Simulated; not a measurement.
# Nb2CN: band structure with PBEsol

Crystal: Nb2CN.

```xyz
4
Lattice="1.5884 0.9171 5.1900 -1.5884 0.9171 5.1900 0.0000 -1.8341 5.1900" Properties=species:S:1:pos:R:3 pbc="T T T"
Nb    0.0000    0.0000    3.9952
Nb    0.0000    0.0000   11.5747
N     0.0000    0.0000    7.7849
C     0.0000    0.0000    0.0000
```

The cell comes from a database or a generator and needn't be the stable form of this composition.

- Program: an electronic-structure code
- Task: band structure
- Functional: PBEsol
- Potentials or basis: built-in PAW
- Cutoff: 420 eV (not typed: the program's choice for these potentials)
- k mesh: 10 × 10 × 10
- Occupations: fermi-dirac, width 0.05 eV
- Spin: spin-orbit coupling, no magnetisation
- Path: [["G", "L", "B1"], ["B", "Z", "G", "X"], ["Q", "F", "P1", "Z"], ["L", "P"]]
- Points for each segment of the path: 14

```json
{"Pressure": "-12.6 GPa", "Largest force": "0.088 eV/Å", "Band gap on the k mesh": "none (metal or under the smearing width)"}
```

Forces on the atoms (eV/Å):
```
Nb   0.000  0.000 -0.088
Nb   0.000  0.000  0.088
N    0.000  0.000  0.000
C    0.000  0.000  0.000
```

Stress tensor (GPa, compression positive):
```
-12.72   0.00   0.00
  0.00 -12.72   0.00
  0.00   0.00 -12.49
```

Levels at the corners of the path, in eV from the Fermi level:
| point | band 31 | band 32 | band 33 | band 34 | band 35 | band 36 | band 37 | band 38 |
| --- | --- | --- | --- | --- | --- | --- | --- | --- |
| Γ | -1.75 | -1.75 | -1.61 | -1.61 | -1.56 | -1.56 | -1.34 | -1.34 |
| L | -4.37 | -4.37 | -1.96 | -1.96 | 0.16 | 0.16 | 2.00 | 2.00 |
| B1 | -4.28 | -4.28 | -0.34 | -0.34 | -0.14 | -0.14 | 1.31 | 1.31 |
| B | -4.28 | -4.28 | -0.34 | -0.34 | -0.14 | -0.14 | 1.31 | 1.31 |
| Z | -4.37 | -4.37 | -0.67 | -0.67 | -0.66 | -0.66 | -0.08 | -0.08 |
| Γ | -1.75 | -1.75 | -1.61 | -1.61 | -1.56 | -1.56 | -1.34 | -1.34 |
| X | -4.29 | -4.29 | -0.35 | -0.35 | 0.36 | 0.36 | 0.87 | 0.87 |
| Q | -4.29 | -4.29 | -0.35 | -0.35 | 0.36 | 0.36 | 0.87 | 0.87 |
| F | -2.65 | -2.65 | -2.48 | -2.48 | 1.73 | 1.73 | 1.77 | 1.77 |
| P1 | -2.79 | -2.79 | -2.61 | -2.61 | 1.56 | 1.56 | 1.68 | 1.68 |
| Z | -4.37 | -4.37 | -0.67 | -0.67 | -0.66 | -0.66 | -0.08 | -0.08 |
| L | -4.37 | -4.37 | -1.96 | -1.96 | 0.16 | 0.16 | 2.00 | 2.00 |
| P | -2.79 | -2.79 | -2.61 | -2.61 | 1.56 | 1.56 | 1.68 | 1.68 |

It took 48 s on 2 threads of Arm Neoverse V2, on a shared host, peak memory 0.71 GiB.

Caveat: the pressure holds a Pulay correction of +0.3 GPa for the finite cutoff; the PAW data sets come from PBE, with cores solved anew for the run's functional, which leaves a small shift of forces and pressure.
